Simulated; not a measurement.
# Be2Ag: candidate structures, part 4 of 4

Aim: relax 2 candidate structures of Be2Ag by the same steps and rank them by energy.

DFT PBE, scalar-relativistic, plane waves, PAW.

**9. Full relaxation (candidate B)**

File input.yaml:

```yaml
crystal:
  lattice:
    - [4.0542918223, 0.0, 0.0]
    - [0.0, 4.0542918223, 0.0]
    - [0.0, 0.0, 2.630427961]
  atoms:
    - { symbol: Be, position: [0.0, 0.5, 0.5] }
    - { symbol: Be, position: [0.5, 0.0, 0.5] }
    - { symbol: Ag, position: [0.0, 0.0, 0.0] }
basis:
  ecutwfc: 420
kpoints:
  mp_grid: { grid: [12, 12, 18] }
hamiltonian:
  xc: pbe
scf:
  occupations: { method: gaussian, width: 0.1 }
output:
  forces: true
  stress: true
  eigenvalues: true
relax:
  adjacent_minimum: "off"
  f_tol: 0.01
  max_steps: 80
  cell: { stress_tol: 0.05 }
```

The run is started by

```console
$ dft run input.yaml --threads 1 --pin off --max-ram 2560MiB --backend cpu --events-out ev --progress --plain --runs-dir out
```

The log of the run:

```text
Warning: RAYON_NUM_THREADS=1 ignored (pool sized by the plan → 1); use --threads N
Engine: dft, aarch64-unknown-linux-gnu
Pseudopotentials: kind: paw
Pseudopotential: Be, paw, valence charge 2, recommended cutoff 420 eV (normal), Be.paw
Pseudopotential: Ag, paw, valence charge 19, recommended cutoff 420 eV (normal), Ag.paw
Functional definition: PBE
  parameter kappa = 0.804
  parameter beta = 0.06672455060314922
  exchange = pbe_x(kappa = kappa, mu = beta*pi^2/3)
  correlation = pbe_c(beta = beta)
Crystal: 3 atoms, lattice volume = 43.237 Å³
Basis set: ecut = 420 eV, 825 PW (Γ), exchange–correlation on 60×60×36 points (8 copies of the dense FFT grid, shifted against one another)
Bands: 16, of which v1, the nominal top of the filled ones, is band 12 counted from 1 (11 counted from 0)
Symmetry: 16 space group operations
Space group: P4/mmm (ITA 123), of the structure as read, at distance tolerance 3.5e-5 Å
k-points: 280 of 2592
Non-local potential: Be, projectors of the file, l = 0: 2, l = 1: 2, l = 2: 1
Non-local potential: Ag, projectors of the file, l = 0: 3, l = 1: 2, l = 2: 2, l = 3: 1
PAW form: soft (Blöchl's): semilocal exchange-correlation on the pseudo side does not see the compensation charge
PAW one-centre angular grid: Be, 110 points (default); XC on 64 Gauss nodes
PAW one-centre angular grid: Ag, 590 points (default); XC on 64 Gauss nodes
Initial density: superposition of atomic densities (neutral atoms: chi_scale 0, normalization atom), corrected by the library's trained network
Initial wavefunctions: pseudopotential atomic-orbital guess
Functional: x = pbe(κ = 0.804, μ = 0.2195149727645171), c = pbe(β = 0.06672455060314922)
SCF iter   1: F=—  HF=-7774.426080 eV  |F-HF|=—  |Δ(HF+E_count)|=         —  Δρ=3.45e-3  dr2=5.40e-3  ethr=1.77e-3  ⟨swp⟩=5.2  Hψ=22427  notcnv=0
preconditioner: auto → Kerker (q_TF=auto, 2.456 Å⁻¹)  [metal: Δε(μ)=0.019 eV  Ē_g=9.717 eV  σ=0.100 eV  W_gap=0.11  n_scr=10 (ndim 8)  ℏωp=21.9 eV  f_vac=0.000  D(μ)=0.96/eV (n_scr^D=4)]
SCF iter   2: F=—  HF=-7774.425241 eV  |F-HF|=—  |Δ(HF+E_count)|=   8.39e-4  Δρ=1.18e-3  dr2=4.44e-4  ethr=2.35e-5  ⟨swp⟩=2.5  Hψ=8607  notcnv=0
SCF iter   3: F=—  HF=-7774.425317 eV  |F-HF|=—  |Δ(HF+E_count)|=   7.56e-5  Δρ=5.79e-4  dr2=1.25e-4  ethr=1.93e-6  ⟨swp⟩=1.1  Hψ=4442  notcnv=0
SCF iter   4: F=—  HF=-7774.425379 eV  |F-HF|=—  |Δ(HF+E_count)|=   6.19e-5  Δρ=1.38e-4  dr2=1.37e-5  ethr=5.45e-7  ⟨swp⟩=2.3  Hψ=6205  notcnv=0
SCF iter   5: F=—  HF=-7774.425320 eV  |F-HF|=—  |Δ(HF+E_count)|=   5.89e-5  Δρ=5.02e-5  dr2=1.26e-6  ethr=5.97e-8  ⟨swp⟩=2.1  Hψ=6188  notcnv=0
SCF iter   6: F=—  HF=-7774.425320 eV  |F-HF|=—  |Δ(HF+E_count)|=   9.94e-8  Δρ=1.48e-5  dr2=1.41e-7  ethr=5.48e-9  ⟨swp⟩=2.0  Hψ=6492  notcnv=0
SCF iter   7: F=-7774.425320 eV  HF=-7774.425320 eV  |F-HF|=1.45e-9  |Δ(HF+E_count)|=   2.95e-9  Δρ=2.81e-6  dr2=6.08e-9  ethr=4.35e-10  ⟨swp⟩=5.1  Hψ=15365  notcnv=0
SCF 1 converged in 7 iterations: F = -7774.425320 eV  dr2 = 6.08e-9
relax step   1: F+E_penalty+E_count = -7774.42531975 eV  Δ(F+E_penalty+E_count) = +0.000e0 eV  max|allowed force component| = 1.109e-30 eV/Å  Δτ_max = 0.0000 Å  P = +0.125 GPa  Ω = 43.237 Å³  (7 SCF iters, dr2 threshold 1.00e-7 eV, accepted)
Crystal: 3 atoms, lattice volume = 43.215 Å³
Basis set: ecut = 420 eV, 833 PW (Γ), exchange–correlation on 60×60×36 points (8 copies of the dense FFT grid, shifted against one another)
Initial density: handed on by an earlier stage of this run
Initial wavefunctions: those handed on with the density
iter 1 solved again at ethr=4.94e-7 eV; its pass at ethr=3.10e-3 eV (dr2=1.14e-4 eV) is discarded
SCF iter   1: F=—  HF=-7774.427698 eV  |F-HF|=—  |Δ(HF+E_count)|=         —  Δρ=6.73e-4  dr2=1.07e-4  ethr=4.94e-7  ⟨swp⟩=2.2  Hψ=30061  notcnv=0
preconditioner: auto → Kerker (q_TF=auto, 2.456 Å⁻¹)  [metal: Δε(μ)=0.001 eV  Ē_g=9.746 eV  σ=0.100 eV  W_gap=0.01  n_scr=10 (ndim 8)  ℏωp=21.9 eV  f_vac=0.000  D(μ)=1.04/eV (n_scr^D=4)]
SCF iter   2: F=—  HF=-7774.427642 eV  |F-HF|=—  |Δ(HF+E_count)|=   5.63e-5  Δρ=3.93e-4  dr2=4.41e-5  ethr=4.67e-7  ⟨swp⟩=1.0  Hψ=4480  notcnv=0
SCF iter   3: F=—  HF=-7774.427633 eV  |F-HF|=—  |Δ(HF+E_count)|=   9.26e-6  Δρ=4.73e-5  dr2=1.48e-6  ethr=1.92e-7  ⟨swp⟩=2.5  Hψ=6990  notcnv=0
SCF iter   4: F=-7774.427632 eV  HF=-7774.427632 eV  |F-HF|=1.16e-7  |Δ(HF+E_count)|=   2.37e-7  Δρ=2.36e-5  dr2=2.50e-7  ethr=1.30e-9  ⟨swp⟩=5.1  Hψ=19655  notcnv=0
SCF 2 converged in 4 iterations: F = -7774.427632 eV  dr2 = 2.50e-7
relax step   2: F+E_penalty+E_count = -7774.42763220 eV  Δ(F+E_penalty+E_count) = -2.312e-3 eV  max|allowed force component| = 9.060e-31 eV/Å  Δτ_max = 0.0000 Å  P = -0.120 GPa  Ω = 43.215 Å³  energy of the carried Pulay correction = +3.730e-6 eV  (4 SCF iters, dr2 threshold 3.00e-7 eV, accepted)
Crystal: 3 atoms, lattice volume = 42.911 Å³
Basis set: ecut = 420 eV, 817 PW (Γ), exchange–correlation on 60×60×36 points (8 copies of the dense FFT grid, shifted against one another)
iter 1 solved again at ethr=4.88e-6 eV; its pass at ethr=3.10e-3 eV (dr2=1.12e-3 eV) is discarded
SCF iter   1: F=—  HF=-7774.428941 eV  |F-HF|=—  |Δ(HF+E_count)|=         —  Δρ=1.25e-3  dr2=9.42e-4  ethr=4.88e-6  ⟨swp⟩=2.0  Hψ=29613  notcnv=0
preconditioner: auto → Kerker (q_TF=auto, 2.459 Å⁻¹)  [metal: Δε(μ)=0.013 eV  Ē_g=9.767 eV  σ=0.100 eV  W_gap=0.07  n_scr=10 (ndim 8)  ℏωp=22.0 eV  f_vac=0.000  D(μ)=0.91/eV (n_scr^D=4)]
SCF iter   2: F=—  HF=-7774.428736 eV  |F-HF|=—  |Δ(HF+E_count)|=   2.06e-4  Δρ=5.99e-4  dr2=1.38e-4  ethr=4.10e-6  ⟨swp⟩=2.3  Hψ=6629  notcnv=0
SCF iter   3: F=—  HF=-7774.428678 eV  |F-HF|=—  |Δ(HF+E_count)|=   5.74e-5  Δρ=2.59e-4  dr2=3.44e-5  ethr=6.01e-7  ⟨swp⟩=1.0  Hψ=4480  notcnv=0
SCF iter   4: F=—  HF=-7774.428669 eV  |F-HF|=—  |Δ(HF+E_count)|=   8.74e-6  Δρ=4.40e-5  dr2=6.52e-7  ethr=1.49e-7  ⟨swp⟩=2.4  Hψ=5940  notcnv=0
SCF iter   5: F=-7774.428669 eV  HF=-7774.428669 eV  |F-HF|=2.82e-8  |Δ(HF+E_count)|=   5.39e-8  Δρ=1.06e-5  dr2=5.82e-8  ethr=1.30e-9  ⟨swp⟩=5.0  Hψ=19081  notcnv=0
SCF 3 converged in 5 iterations: F = -7774.428669 eV  dr2 = 5.82e-8
relax step   3: F+E_penalty+E_count = -7774.42866928 eV  Δ(F+E_penalty+E_count) = -1.037e-3 eV  max|allowed force component| = 7.108e-31 eV/Å  Δτ_max = 0.0000 Å  P = +0.239 GPa  Ω = 42.911 Å³  energy of the carried Pulay correction = +8.142e-5 eV  (5 SCF iters, dr2 threshold 3.00e-7 eV, accepted)
Crystal: 3 atoms, lattice volume = 43.040 Å³
iter 1 solved again at ethr=5.83e-7 eV; its pass at ethr=3.10e-3 eV (dr2=1.34e-4 eV) is discarded
SCF iter   1: F=—  HF=-7774.428770 eV  |F-HF|=—  |Δ(HF+E_count)|=         —  Δρ=5.05e-4  dr2=1.62e-4  ethr=5.83e-7  ⟨swp⟩=2.2  Hψ=25527  notcnv=0
preconditioner: auto → Kerker (q_TF=auto, 2.458 Å⁻¹)  [metal: Δε(μ)=0.015 eV  Ē_g=9.770 eV  σ=0.100 eV  W_gap=0.08  n_scr=10 (ndim 8)  ℏωp=21.9 eV  f_vac=0.000  D(μ)=0.90/eV (n_scr^D=4)]
SCF iter   2: F=—  HF=-7774.428711 eV  |F-HF|=—  |Δ(HF+E_count)|=   5.92e-5  Δρ=1.84e-4  dr2=1.30e-5  ethr=5.83e-7  ⟨swp⟩=2.4  Hψ=6842  notcnv=0
SCF iter   3: F=—  HF=-7774.428708 eV  |F-HF|=—  |Δ(HF+E_count)|=   3.29e-6  Δρ=9.37e-5  dr2=3.95e-6  ethr=5.66e-8  ⟨swp⟩=1.2  Hψ=5120  notcnv=0
SCF iter   4: F=—  HF=-7774.428707 eV  |F-HF|=—  |Δ(HF+E_count)|=   9.65e-7  Δρ=1.92e-5  dr2=2.65e-7  ethr=1.72e-8  ⟨swp⟩=2.6  Hψ=7125  notcnv=0
SCF iter   5: F=-7774.428707 eV  HF=-7774.428707 eV  |F-HF|=9.73e-9  |Δ(HF+E_count)|=   3.31e-8  Δρ=8.27e-6  dr2=3.65e-8  ethr=1.08e-9  ⟨swp⟩=4.0  Hψ=14020  notcnv=0
SCF 4 converged in 5 iterations: F = -7774.428707 eV  dr2 = 3.65e-8
relax step   4: F+E_penalty+E_count = -7774.42870690 eV  Δ(F+E_penalty+E_count) = -3.762e-5 eV  max|allowed force component| = 1.315e-31 eV/Å  Δτ_max = 0.0000 Å  P = -0.067 GPa  Ω = 43.040 Å³  energy of the carried Pulay correction = +4.722e-5 eV  (5 SCF iters, dr2 threshold 2.49e-7 eV, accepted)
Crystal: 3 atoms, lattice volume = 43.019 Å³
iter 1 solved again at ethr=2.11e-8 eV; its pass at ethr=3.10e-3 eV (dr2=4.86e-6 eV) is discarded
SCF iter   1: F=—  HF=-7774.428746 eV  |F-HF|=—  |Δ(HF+E_count)|=         —  Δρ=9.44e-5  dr2=4.58e-6  ethr=2.11e-8  ⟨swp⟩=2.0  Hψ=26389  notcnv=0
preconditioner: auto → Kerker (q_TF=auto, 2.458 Å⁻¹)  [metal: Δε(μ)=0.010 eV  Ē_g=9.766 eV  σ=0.100 eV  W_gap=0.06  n_scr=10 (ndim 8)  ℏωp=21.9 eV  f_vac=0.000  D(μ)=0.91/eV (n_scr^D=4)]
SCF iter   2: F=—  HF=-7774.428722 eV  |F-HF|=—  |Δ(HF+E_count)|=   2.44e-5  Δρ=3.88e-5  dr2=4.54e-7  ethr=1.99e-8  ⟨swp⟩=2.6  Hψ=6717  notcnv=0
SCF iter   3: F=—  HF=-7774.428722 eV  |F-HF|=—  |Δ(HF+E_count)|=   8.82e-8  Δρ=1.85e-5  dr2=1.32e-7  ethr=1.97e-9  ⟨swp⟩=1.2  Hψ=5159  notcnv=0
SCF iter   4: F=-7774.428722 eV  HF=-7774.428722 eV  |F-HF|=5.61e-9  |Δ(HF+E_count)|=   2.48e-8  Δρ=3.50e-6  dr2=1.08e-8  ethr=1.53e-10  ⟨swp⟩=2.5  Hψ=16519  notcnv=0
SCF 5 converged in 4 iterations: F = -7774.428722 eV  dr2 = 1.08e-8
relax step   5: F+E_penalty+E_count = -7774.42872171 eV  Δ(F+E_penalty+E_count) = -1.480e-5 eV  max|allowed force component| = 1.052e-30 eV/Å  Δτ_max = 0.0000 Å  P = -0.002 GPa  Ω = 43.019 Å³  energy of the carried Pulay correction = +5.289e-5 eV  (4 SCF iters, dr2 threshold 3.51e-8 eV, accepted)
Basis set: ecut = 420 eV, 817 PW (Γ), exchange–correlation on 54×54×36 points (8 copies of the dense FFT grid, shifted against one another)
Initial wavefunctions: pseudopotential atomic-orbital guess (no wavefunctions were taken with the density)
iter 1 solved again at ethr=2.37e-8 eV; its pass at ethr=3.10e-3 eV (dr2=5.46e-6 eV) is discarded
SCF iter   1: F=—  HF=-7774.428643 eV  |F-HF|=—  |Δ(HF+E_count)|=         —  Δρ=3.44e-5  dr2=9.94e-8  ethr=2.37e-8  ⟨swp⟩=3.3  Hψ=34685  notcnv=0
preconditioner: auto → Kerker (q_TF=auto, 2.458 Å⁻¹)  [metal: Δε(μ)=0.010 eV  Ē_g=9.767 eV  σ=0.100 eV  W_gap=0.06  n_scr=10 (ndim 8)  ℏωp=21.9 eV  f_vac=0.000  D(μ)=0.91/eV (n_scr^D=4)]
SCF iter   2: F=—  HF=-7774.428669 eV  |F-HF|=—  |Δ(HF+E_count)|=   2.58e-5  Δρ=1.70e-5  dr2=2.31e-8  ethr=4.32e-10  ⟨swp⟩=2.0  Hψ=6614  notcnv=0
SCF iter   3: F=—  HF=-7774.428669 eV  |F-HF|=—  |Δ(HF+E_count)|=   6.78e-8  Δρ=2.29e-6  dr2=1.92e-9  ethr=1.00e-10  ⟨swp⟩=2.6  Hψ=7652  notcnv=0
SCF iter   4: F=—  HF=-7774.428669 eV  |F-HF|=—  |Δ(HF+E_count)|=  7.51e-10  Δρ=8.40e-7  dr2=5.48e-10  ethr=8.36e-12  ⟨swp⟩=2.3  Hψ=7451  notcnv=0
SCF iter   5: F=—  HF=-7774.428669 eV  |F-HF|=—  |Δ(HF+E_count)|=  1.27e-11  Δρ=3.60e-7  dr2=9.65e-11  ethr=2.38e-12  ⟨swp⟩=2.0  Hψ=5498  notcnv=0
SCF iter   6: F=-7774.428669 eV  HF=-7774.428669 eV  |F-HF|=4.55e-12  |Δ(HF+E_count)|=  1.00e-11  Δρ=1.48e-7  dr2=6.65e-12  ethr=1.00e-12  ⟨swp⟩=5.3  Hψ=17576  notcnv=0
SCF 6 converged in 6 iterations: F = -7774.428669 eV  dr2 = 6.65e-12
relax step   6: F+E_penalty+E_count = -7774.42866883 eV  Δ(F+E_penalty+E_count) = +5.287e-5 eV  max|allowed force component| = 5.177e-31 eV/Å  Δτ_max = 0.0000 Å  P = -0.004 GPa  Ω = 43.019 Å³  stress off target by 7.21e-3 GPa  SCF on the basis re-selected at this cell (its energy is not comparable with the rows above)  (6 SCF iters)
basis re-selected at this cell: Δ(F+E_penalty+E_count) = +5.287e-5 eV, ΔP = -0.001 GPa vs the last step (what re-selecting the basis moved, of the pressure what is left beyond the Pulay correction that the steps carried, after the strain that the cell walked since its last selection, with what the two solves' SCF thresholds leave and, on support functions, any second-order correction that the steps lacked; it is no measure of the basis error at this ecutwfc). The dense FFT grid was sized anew with the basis: this SCF ran on 27×27×18 points, the steps before it on 30×30×18, so part of this shift can come from that change (see relax.cell in the input reference). This SCF's stress stands 7.21e-3 GPa from its target on what of the cell is left free (relax.cell.stress_tol is 5.00e-2 GPa) and its largest allowed force component is 5.18e-31 eV/Å (relax.f_tol is 1.00e-2 eV/Å): within both
SCF converged after 6 iterations
Free energy (F): -7774.428669 eV
Harris-Foulkes:  -7774.428669 eV  (|F-HF|=4.55e-12)
Internal energy: -7774.424124 eV  (E = F + TS)
E sigma→0 (E₀):  -7774.426396 eV
Entropy (-TS):   -0.004545 eV (-1.515 meV/atom)
Fermi energy:    9.463943 eV
--- Per-component energies (eV) ---
  E_band       = -388.989713
  E_kinetic    = 560.846120
  E_local      = -3608.098572  (includes V_loc(G=0)·N_el)
  E_nonlocal   = 84.617633
  E_hartree    = 1628.102655
  E_xc         = -222.970930
  E_vxc        = -274.826198  (∫ρ·V_xc dr)
  E_paw        = -4016.896745  (= ΣΔE_a)
  E_vpaw       = -407.734184  (= ΣTr[D̂ρ^β])
  E_aug_tail   = 0.000300  (compensation charges beyond the density's cutoff)
  E_ewald      = -2200.024584
  E_smearing   = -0.004545  (= −TS)
  E_closure    = -0.000000  (closes the sum)
  Σ components = -7774.428669   (vs F -7774.428669, Δ=0.00e0)
--- Forces (eV/Å), atoms counted from 1 ---
  atom   1  Be    -0.00000000    -0.00000000     0.00000000
  atom   2  Be     0.00000000    -0.00000000     0.00000000
  atom   3  Ag     0.00000000     0.00000000     0.00000000
  max |Σ_I F_I| component: 8.14e-31 eV/Å
--- Stress (GPa, compression-positive) ---
       -0.007207       0.000000       0.000000
        0.000000      -0.007207       0.000000
        0.000000       0.000000       0.003631
  P = ⅓ Tr σ = -0.0036 GPa (-0.036 kbar)
--- Band table (eV; the first three rows and the last of 280) ---
  k-point 0: bands = ["-84.0514", "-47.4818", "-47.4818", "-47.3878", "0.7118", "2.3707", "2.6686", "3.7849", "4.5016", "4.5016", "8.1797", "8.1797", "12.6484", "13.9670", "15.4593", "15.4593"]
  k-point 1: bands = ["-84.0509", "-47.4812", "-47.4812", "-47.3941", "0.7887", "2.4186", "2.6802", "3.7947", "4.3880", "4.3880", "8.3366", "8.3366", "12.6598", "14.0079", "15.5296", "15.5296"]
  k-point 2: bands = ["-84.0494", "-47.4794", "-47.4794", "-47.4123", "1.0136", "2.5625", "2.7137", "3.8230", "4.0984", "4.0984", "8.7588", "8.7588", "12.6946", "14.1235", "15.6607", "15.7374"]
  k-point 279: bands = ["-84.0340", "-47.5956", "-47.4627", "-47.4627", "2.2606", "2.2606", "3.8708", "3.9506", "4.9751", "7.6137", "8.4982", "8.4982", "10.1931", "13.2281", "13.3174", "13.3174"]
--- Relaxed structure (5 steps of the walk, 5 accepted, 1 SCFs on fresh bases) ---
  F+E_penalty+E_count = -7774.42866883 eV   max|allowed force component| = 5.177e-31 eV/Å   (the final SCF, on the basis selected at the relaxed cell)
  cell:  # Å, volume = 43.0187 Å³
    - [4.014039582112699, -4.4146244434728876e-34, 0.0]
    - [-4.4146244434728876e-34, 4.014039582112699, 0.0]
    - [0.0, 0.0, 2.669893846278928]
  atoms:
    - { symbol: Be, position: [-1.5463374318302251e-37, 0.49999999999999994, 0.4999999999999999] }
    - { symbol: Be, position: [0.49999999999999994, 1.23706994546418e-37, 0.4999999999999999] }
    - { symbol: Ag, position: [-4.3297448091245385e-37, 7.731687159150962e-38, 0.0] }
```

Wall time 63 s (1 thread of Arm Neoverse V2, shared host); peak memory 0.46 GiB.

Relaxation path:

| step | energy from step 1 (eV/cell) | largest force component (eV/Å) | pressure (GPa) | volume (Å³) |
| --- | --- | --- | --- | --- |
| 1 | 0.0000 | 0.0000 | 0.12 | 43.24 |
| 2 | -0.0023 | 0.0000 | -0.12 | 43.21 |
| 3 | -0.0033 | 0.0000 | 0.24 | 42.91 |
| 4 | -0.0034 | 0.0000 | -0.07 | 43.04 |
| 5 | -0.0034 | 0.0000 | 0.00 | 43.02 |
| 6 | -0.0033 | 0.0000 | 0.00 | 43.02 |

Step 1 is the start. Step 6 repeats the geometry before it on a plane-wave basis chosen anew for that cell, so its energy need not be comparable with the rows above.

|  | before | after | change |
| --- | --- | --- | --- |
| a (Å) | 4.054 | 4.014 | -1.0 % |
| b (Å) | 4.054 | 4.014 | -1.0 % |
| c (Å) | 2.630 | 2.670 | +1.5 % |
| volume (Å³/atom) | 14.41 | 14.34 | -0.5 % |
| shortest distance (Å) | 2.416 | 2.410 | -0.2 % |
| space group (0.01 Å) | P4/mmm | P4/mmm | same |

The run keeps the 16 symmetry operations of the start, so it could not have lowered the symmetry.

**10. Variant: mp_grid.grid [6, 6, 9], xc pbesol, ecutwfc left out**

Edit input.yaml of step 9 so:

```diff
@@ -9,8 +9,6 @@
     - { symbol: Ag, position: [0.0, 0.0, 0.0] }
-basis:
-  ecutwfc: 420
 kpoints:
-  mp_grid: { grid: [12, 12, 18] }
+  mp_grid: { grid: [6, 6, 9] }
 hamiltonian:
-  xc: pbe
+  xc: pbesol
 scf:
@@ -19,4 +17,4 @@
   forces: true
+  eigenvalues: true
   stress: true
-  eigenvalues: true
 relax:
```

The run is started by

```console
$ dft run input.yaml --threads 1 --pin off --max-ram 2560MiB --backend cpu --events-out ev --progress --plain --runs-dir out
```

The log of the run (excerpt; [...] marks lines left out):

```text
Warning: RAYON_NUM_THREADS=1 ignored (pool sized by the plan → 1); use --threads N
[...]
Pseudopotentials: kind: paw
Pseudopotential: Be, paw, valence charge 2, recommended cutoff 420 eV (normal), Be.paw
Pseudopotential: Ag, paw, valence charge 19, recommended cutoff 420 eV (normal), Ag.paw
Functional definition: PBEsol
[...]
Crystal: 3 atoms, lattice volume = 43.237 Å³
[...]
  cell:  # Å, volume = 41.8442 Å³
    - [3.9933705481715056, -4.4493852658624386e-34, 0.0]
    - [-4.4493852658624386e-34, 3.9933705481715056, 0.0]
    - [0.0, 0.0, 2.623951809298788]
  atoms:
    - { symbol: Be, position: [-1.847873231037071e-36, 0.5, 0.5000000000000001] }
    - { symbol: Be, position: [0.5, 1.5463374318302251e-37, 0.5000000000000001] }
    - { symbol: Ag, position: [-1.4071670629654751e-36, -2.6287736341113276e-37, 0.0] }
```

It took 9.1 s on 1 thread of Arm Neoverse V2, shared host; peak memory 0.31 GiB.

| run | ending | energy change | pressure (GPa) | gap (eV) | force (eV/Å) | cycles | time |
| --- | --- | --- | --- | --- | --- | --- | --- |
| step 9 | converged | - | 0.0 | 0.00 | 0.00 | - | 63 s |
| variant | converged | not comparable | 0.0 | 0.00 | 0.00 | - | 9.1 s |

After a change of functional the difference of the totals has no physical meaning; the final volume goes from 43.02 to 41.84 Å³. The k-point mesh changed too. Cost: 9.1 s against 63 s.

**11. Ranking**

What follows sums up all 4 parts.

Formation energies count from the elements, computed with the same settings in runs not shown here.

```
candidate                                                 start  space group at the end  atoms  volume (Å³/atom)  energy above the lowest (meV/atom)  gap on the mesh (eV)  formation energy (eV/atom)
        A  structure reported for this formula (Fd-3m, No. 227)                   Fd-3m      6             10.96                                 0.0                  0.00                      +0.019
        B                          Hg2Rh type (P4/mmm, No. 123)                  P4/mmm      3             14.34                               532.4                  0.00                      +0.552
```

What this shows: The lowest is A, in Fd-3m; B follows 532 meV/atom higher. The ranking holds among these candidates alone. The lowest formation energy here, +0.02 eV/atom, is positive, so the elements lie lower than the structures tried; another structure of the compound can lie lower.
